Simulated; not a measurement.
# The copper atom (doublet): density functionals in def2-SVPD, part 2 of 2

Gaussian basis; def2-SVPD, all electrons in the functionals, frozen cores in the correlation of double hybrids and RPA.

**14. wB97X-V (unrestricted)**

The input, in.yaml:

```yaml
crystal:
  periodic: [false, false, false]
  atoms:
    - {symbol: Cu, position_ang: [0.000000, 0.000000, 0.000000]}
basis:
  gaussian: {orbitals: def2-SVPD}
magnetization: {spin_polarized: true, initial_magnetization: 1}
hamiltonian: {xc: {name: wB97X-V}}
```

Started as:

```sh
> dft run in.yaml --threads 1 --pin off --events-out ev --progress --plain --max-ram 2393MiB
```

The log of the run:

```text
Functional definition: wB97X-V
  name "wB97X-V"
  cite "Mardirossian & Head-Gordon, Phys. Chem. Chem. Phys. 16, 9904 (2014) doi:10.1039/C3CP54374A"
  cite "Becke, J. Chem. Phys. 107, 8554 (1997) doi:10.1063/1.475007"
  cite "Vydrov & Van Voorhis, J. Chem. Phys. 133, 244103 (2010) doi:10.1063/1.3521275"
  parameter omega = 0.3/bohr
  parameter cx = 0.167
  parameter cx1 = 0.603
  parameter cx2 = 1.194
  parameter css0 = 0.556
  parameter css1 = -0.257
  parameter cos0 = 1.219
  parameter cos1 = -1.850
  parameter b = 6.0
  parameter c = 0.01
  exchange = spin_sum(e_x_unif_sr(omega)*poly(b97_u_x, 1 - cx, cx1, cx2)) + cx*exact_x_sr(omega) + exact_x_lr(omega)
  correlation = spin_sum(e_c_pw_same_spin*poly(b97_u_same, css0, css1))
      + integral(e_c_pw_opposite_spin*poly(b97_u_opposite, cos0, cos1)) + vv10(b, c)
257 factors; integrals over basis functions are off by at most 1.4e-4 eV
54 factors; integrals over basis functions are off by at most 1.3e-4 eV
mean field evaluation 1: about -44625.1906 eV, gradient 3.4e1 eV
mean field evaluation 2: about -44621.1546 eV, gradient 5.8e1 eV
mean field evaluation 4: about -44628.4213 eV, gradient 7.6e-1 eV
mean field evaluation 8: about -44628.4291 eV, gradient 3.1e-3 eV
mean field evaluation 16: about -44628.1317 eV, gradient 1.6e0 eV
mean field -44628.42905542 eV, -1640.0645175510 hartree, gradient 4.5e-6 eV, S^2 0.750170; 2 other end points of the search recorded, 0 dependent functions left out
reference -44628.42905806 eV, -1640.0645176481 hartree; 15, 14 occupied and 19, 20 virtual orbitals, 257 factors
Total energy: -44628.42905806 eV, -1640.0645176481 hartree
```

Run time: 3.2 s. Hardware: 1 thread of Arm Neoverse V2, shared host.

From the report: ⟨S²⟩ of the determinant 0.750 (pure doublet: 0.75).

**15. wB97M-V (unrestricted)**

Changes to in.yaml since step 14:

```diff
@@ -7,2 +7,3 @@
 magnetization: {spin_polarized: true, initial_magnetization: 1}
-hamiltonian: {xc: {name: wB97X-V}}
+hamiltonian: {xc: {name: wB97M-V}}
+output: {orbitals: {seedname: orbitals}}
```

Launched as before.

The log of the run:

```text
Functional definition: wB97M-V
  name "wB97M-V"
  cite "Mardirossian & Head-Gordon, J. Chem. Phys. 144, 214110 (2016) doi:10.1063/1.4952647"
  cite "Becke, J. Chem. Phys. 107, 8554 (1997) doi:10.1063/1.475007"
  cite "Vydrov & Van Voorhis, J. Chem. Phys. 133, 244103 (2010) doi:10.1063/1.3521275"
  # Of w^i u^j: cxij and so on, Table III.
  parameter omega = 0.3/bohr
  parameter cx = 0.15
  parameter cx01 = 1.007
  parameter cx10 = 0.259
  parameter css00 = 0.443
  parameter css04 = -1.437
  parameter css10 = -4.535
  parameter css20 = -3.390
  parameter css43 = 4.278
  parameter cos00 = 1.000
  parameter cos10 = 1.358
  parameter cos20 = 2.924
  parameter cos21 = -8.812
  parameter cos60 = -1.390
  parameter cos61 = 9.142
  parameter b = 6.0
  parameter c = 0.01
  gx(w, u) = 1 - cx + cx01*u + cx10*w
  gss(w, u) = css00 + css04*u^4 + css10*w + css20*w^2 + css43*w^4*u^3
  gos(w, u) = cos00 + cos10*w + (cos20 + cos21*u)*w^2 + (cos60 + cos61*u)*w^6
  exchange = spin_sum(e_x_unif_sr(omega)*gx(b97_w, b97_u_x)) + cx*exact_x_sr(omega) + exact_x_lr(omega)
  correlation = spin_sum(e_c_pw_mod_same_spin*gss(b97_w, b97_u_same))
      + integral(e_c_pw_mod_opposite_spin*gos(b97_w_opposite, b97_u_opposite)) + vv10(b, c)
257 factors; integrals over basis functions are off by at most 1.4e-4 eV
54 factors; integrals over basis functions are off by at most 1.3e-4 eV
mean field evaluation 1: about -44627.2564 eV, gradient 3.4e1 eV
mean field evaluation 2: about -44623.1607 eV, gradient 5.8e1 eV
mean field evaluation 4: about -44630.4270 eV, gradient 8.3e-1 eV
mean field evaluation 8: about -44630.4342 eV, gradient 4.4e-3 eV
mean field evaluation 16: about -44630.1543 eV, gradient 1.6e0 eV
mean field -44630.43423482 eV, -1640.1382065346 hartree, gradient 2.5e-6 eV, S^2 0.750151; 4 other end points of the search recorded, 0 dependent functions left out
reference -44630.43426926 eV, -1640.1382078004 hartree; 15, 14 occupied and 19, 20 virtual orbitals, 257 factors
Total energy: -44630.43426926 eV, -1640.1382078004 hartree
```

Wall time 4.7 s (1 thread of Arm Neoverse V2, shared host).

From the report: ⟨S²⟩ of the determinant 0.750 (pure doublet: 0.75).

**16. HSE06 (unrestricted)**

Changes to in.yaml since step 15:

```diff
@@ -7,3 +7,2 @@
 magnetization: {spin_polarized: true, initial_magnetization: 1}
-hamiltonian: {xc: {name: wB97M-V}}
-output: {orbitals: {seedname: orbitals}}
+hamiltonian: {xc: {name: HSE06}}
```

Launched as before.

The log of the run:

```text
Functional definition: HSE06
  name "HSE06"
  cite "Heyd, Scuseria & Ernzerhof, J. Chem. Phys. 118, 8207 (2003) doi:10.1063/1.1564060"
  cite "Krukau, Vydrov, Izmaylov & Scuseria, J. Chem. Phys. 125, 224106 (2006) doi:10.1063/1.2404663"
  cite "Heyd & Scuseria, J. Chem. Phys. 120, 7274 (2004) doi:10.1063/1.1668634"
  cite "Ernzerhof & Perdew, J. Chem. Phys. 109, 3313 (1998) doi:10.1063/1.476928"
  cite "Perdew, Burke & Ernzerhof, Phys. Rev. Lett. 77, 3865 (1996) doi:10.1103/PhysRevLett.77.3865"
  parent pbe
  parameter a = 0.25
  parameter omega = 0.11/bohr
  # The whole range is PBE's own exchange, as in plane waves. The composition of these papers is wPBEh.
  exchange = pbe_x - a*pbe_x_sr(omega) + a*exact_x_sr(omega)
  correlation = pbe_c
257 factors; integrals over basis functions are off by at most 1.4e-4 eV
27 factors; integrals over basis functions are off by at most 6.1e-5 eV
mean field evaluation 1: about -44623.1186 eV, gradient 3.4e1 eV
mean field evaluation 2: about -44170.1957 eV, gradient 2.3e2 eV
mean field evaluation 4: about -44626.2931 eV, gradient 9.8e-1 eV
mean field evaluation 8: about -44626.3066 eV, gradient 6.8e-3 eV
mean field evaluation 16: about -44625.9841 eV, gradient 1.8e0 eV
mean field -44626.30660710 eV, -1639.9865190140 hartree, gradient 7.9e-6 eV, S^2 0.750548; 2 other end points of the search recorded, 0 dependent functions left out
reference -44626.30664648 eV, -1639.9865204611 hartree; 15, 14 occupied and 19, 20 virtual orbitals, 257 factors
Total energy: -44626.30664648 eV, -1639.9865204611 hartree
```

It took 1.1 s on 1 thread of Arm Neoverse V2, shared host.

From the report: ⟨S²⟩ of the determinant 0.751 (pure doublet: 0.75).

**17. B2PLYP (unrestricted)**

Changes to in.yaml since step 16:

```diff
@@ -7,2 +7,3 @@
 magnetization: {spin_polarized: true, initial_magnetization: 1}
-hamiltonian: {xc: {name: HSE06}}
+hamiltonian: {xc: {name: B2PLYP}}
+correlation: {electrons: outside_noble_gas}
```

Same command.

The log of the run:

```text
Functional definition: B2PLYP
  name "B2PLYP"
  cite "Grimme, J. Chem. Phys. 124, 034108 (2006) doi:10.1063/1.2148954"
  cite "Becke, Phys. Rev. A 38, 3098 (1988) doi:10.1103/PhysRevA.38.3098"
  cite "Lee, Yang & Parr, Phys. Rev. B 37, 785 (1988) doi:10.1103/PhysRevB.37.785"
  parameter a = 0.53
  parameter c = 0.27
  exchange = (1 - a)*b88_x + a*exact_x
  correlation = (1 - c)*lyp_c + c*(mp2_os + mp2_ss)
257 factors; integrals over basis functions are off by at most 1.4e-4 eV
mean field evaluation 1: about -44618.2921 eV, gradient 3.3e1 eV
mean field evaluation 2: about -44618.2929 eV, gradient 3.4e1 eV
mean field evaluation 4: about -44621.4339 eV, gradient 2.2e0 eV
mean field evaluation 8: about -44621.4579 eV, gradient 1.1e-2 eV
mean field evaluation 16: about -44621.4579 eV, gradient 2.9e-7 eV
mean field evaluation 32: about -44604.5901 eV, gradient 4.1e1 eV
mean field -44621.45787143 eV, -1639.8083312645 hartree, gradient 3.5e-7 eV, S^2 0.750316; 2 other end points of the search recorded, 0 dependent functions left out
9 core orbitals not correlated: weight in the atoms' cores, before any rotation towards them, 1.000 or more for the frozen orbitals, at most 0.000 for the correlated occupied ones
reference -44621.45797737 eV, -1639.8083351579 hartree; 6, 5 occupied and 19, 20 virtual orbitals, 257 factors
second order -9.18018212 eV of doubles, -0.00000000 eV of singles
Total energy: -44623.93662655 eV, -1639.8994238349 hartree
```

Run time: 1.7 s. Hardware: 1 thread of Arm Neoverse V2, shared host.

From the report: ⟨S²⟩ of the determinant 0.750 (pure doublet: 0.75).

**18. PBE-QIDH (unrestricted)**

Changes to in.yaml since step 17:

```diff
@@ -7,3 +7,3 @@
 magnetization: {spin_polarized: true, initial_magnetization: 1}
-hamiltonian: {xc: {name: B2PLYP}}
+hamiltonian: {xc: {name: PBE-QIDH}}
 correlation: {electrons: outside_noble_gas}
```

The command is unchanged.

The log of the run:

```text
Functional definition: PBE-QIDH
  name "PBE-QIDH"
  cite "Brémond, Sancho-García, Pérez-Jiménez & Adamo, J. Chem. Phys. 141, 031101 (2014) doi:10.1063/1.4890314"
  cite "Perdew, Burke & Ernzerhof, Phys. Rev. Lett. 77, 3865 (1996) doi:10.1103/PhysRevLett.77.3865"
  parameter a = 3^(-1/3)
  parameter c = 1/3
  exchange = (1 - a)*pbe_x + a*exact_x
  correlation = (1 - c)*pbe_c + c*(mp2_os + mp2_ss)
257 factors; integrals over basis functions are off by at most 1.4e-4 eV
mean field evaluation 1: about -44611.5356 eV, gradient 3.4e1 eV
mean field evaluation 2: about -44611.5364 eV, gradient 3.4e1 eV
mean field evaluation 4: about -44614.8741 eV, gradient 1.8e0 eV
mean field evaluation 8: about -44614.9011 eV, gradient 1.0e-1 eV
mean field evaluation 16: about -44614.9011 eV, gradient 1.2e-6 eV
mean field -44614.90114573 eV, -1639.5673760393 hartree, gradient 1.3e-6 eV, S^2 0.750518; 0 other end points of the search recorded, 0 dependent functions left out
9 core orbitals not correlated: weight in the atoms' cores, before any rotation towards them, 1.000 or more for the frozen orbitals, at most 0.000 for the correlated occupied ones
reference -44614.90115692 eV, -1639.5673764506 hartree; 6, 5 occupied and 19, 20 virtual orbitals, 257 factors
second order -8.56155240 eV of doubles, -0.00000000 eV of singles
Total energy: -44617.75500772 eV, -1639.6722535332 hartree
```

It took 0.96 s on 1 thread of Arm Neoverse V2, shared host.

From the report: ⟨S²⟩ of the determinant 0.751 (pure doublet: 0.75).

**19. RPA-PBE**

The input, in.yaml:

```yaml
crystal:
  periodic: [false, false, false]
  atoms:
    - {symbol: Cu, position_ang: [0.000000, 0.000000, 0.000000]}
basis:
  gaussian: {orbitals: def2-SVPD}
magnetization: {spin_polarized: true, initial_magnetization: 1}
hamiltonian: {xc: {name: PBE}}
correlation: {method: rpa, electrons: outside_noble_gas}
```

Launched as before.

The log of the run:

```text
Functional definition: PBE
  name "PBE"
  cite "Perdew, Burke & Ernzerhof, Phys. Rev. Lett. 77, 3865 (1996) doi:10.1103/PhysRevLett.77.3865"
  parent pbe
  parameter kappa = 0.804
  parameter beta = 0.06672455060314922
  exchange = pbe_x(kappa = kappa, mu = beta*pi^2/3)
  correlation = pbe_c(beta = beta)
257 factors; integrals over basis functions are off by at most 1.4e-4 eV
mean field evaluation 1: about -44623.2506 eV, gradient 3.2e1 eV
mean field evaluation 2: about -44623.2505 eV, gradient 3.2e1 eV
mean field evaluation 4: about -44624.7947 eV, gradient 2.1e1 eV
mean field evaluation 8: about -44625.9942 eV, gradient 2.6e-1 eV
mean field evaluation 16: about -44625.9943 eV, gradient 5.5e-6 eV
mean field evaluation 32: about -44625.4250 eV, gradient 5.9e0 eV
mean field evaluation 64: about -44514.8768 eV, gradient 1.0e2 eV
mean field -44625.99433277 eV, -1639.9750431440 hartree, gradient 3.0e-6 eV, S^2 0.750643; 5 other end points of the search recorded, 0 dependent functions left out
9 core orbitals not correlated: weight in the atoms' cores, before any rotation towards them, 1.000 or more for the frozen orbitals, at most 0.000 for the correlated occupied ones
reference -44590.73719110 eV, -1638.6793670858 hartree; 6, 5 occupied and 19, 20 virtual orbitals, 257 factors
Total energy: -44600.33373183 eV, -1639.0320334527 hartree
```

It took 2.4 s on 1 thread of Arm Neoverse V2, shared host.

From the report: ⟨S²⟩ of the determinant 0.751 (pure doublet: 0.75).

**20. Side by side**

| functional | energy (eV) | ⟨S²⟩ | time |
| --- | --- | --- | --- |
| SPW92 | -44557.1603 | 0.750 | 0.99 s |
| PBE | -44625.9944 | 0.751 | 1.3 s |
| BLYP | -44635.3434 | 0.750 | 12 s |
| revPBE | -44630.0486 | 0.751 | 2.6 s |
| r2SCAN | -44632.2967 | 0.751 | 3.1 s |
| B97M-V | -44623.6239 | 0.751 | 3 s |
| PBE0 | -44626.3784 | 0.751 | 0.99 s |
| B3LYP | -44634.3447 | 0.750 | 1.1 s |
| r2SCANh | -44631.8875 | 0.751 | 2.4 s |
| r2SCAN0 | -44631.2799 | 0.751 | 2.1 s |
| BHLYP | -44631.7430 | 0.750 | 0.81 s |
| CAM-B3LYP | -44635.7188 | 0.750 | 1.5 s |
| wB97X-V | -44628.4291 | 0.750 | 3.2 s |
| wB97M-V | -44630.4343 | 0.750 | 4.7 s |
| HSE06 | -44626.3066 | 0.751 | 1.1 s |
| B2PLYP | -44623.9366 | 0.750 | 1.7 s |
| PBE-QIDH | -44617.7550 | 0.751 | 0.96 s |
| RPA-PBE | -44600.3337 | 0.751 | 2.4 s |

Orbital levels of the runs that wrote orbitals: PBE HOMO -3.38, LUMO -2.97 eV; PBE0 HOMO -4.87, LUMO -2.00 eV; wB97M-V HOMO -6.57, LUMO 0.09 eV.

**21. What came out**

The summary covers parts 1 to 2.

| quantity | value |
| --- | --- |
| spread of total energies | 78.6 eV |
| quickest, slowest | BHLYP 0.81 s, BLYP 12 s |

In words: Total energies of different functionals can't be ranked; only differences within one functional count. These atomic energies are the zero for atomisation energies at the same level.
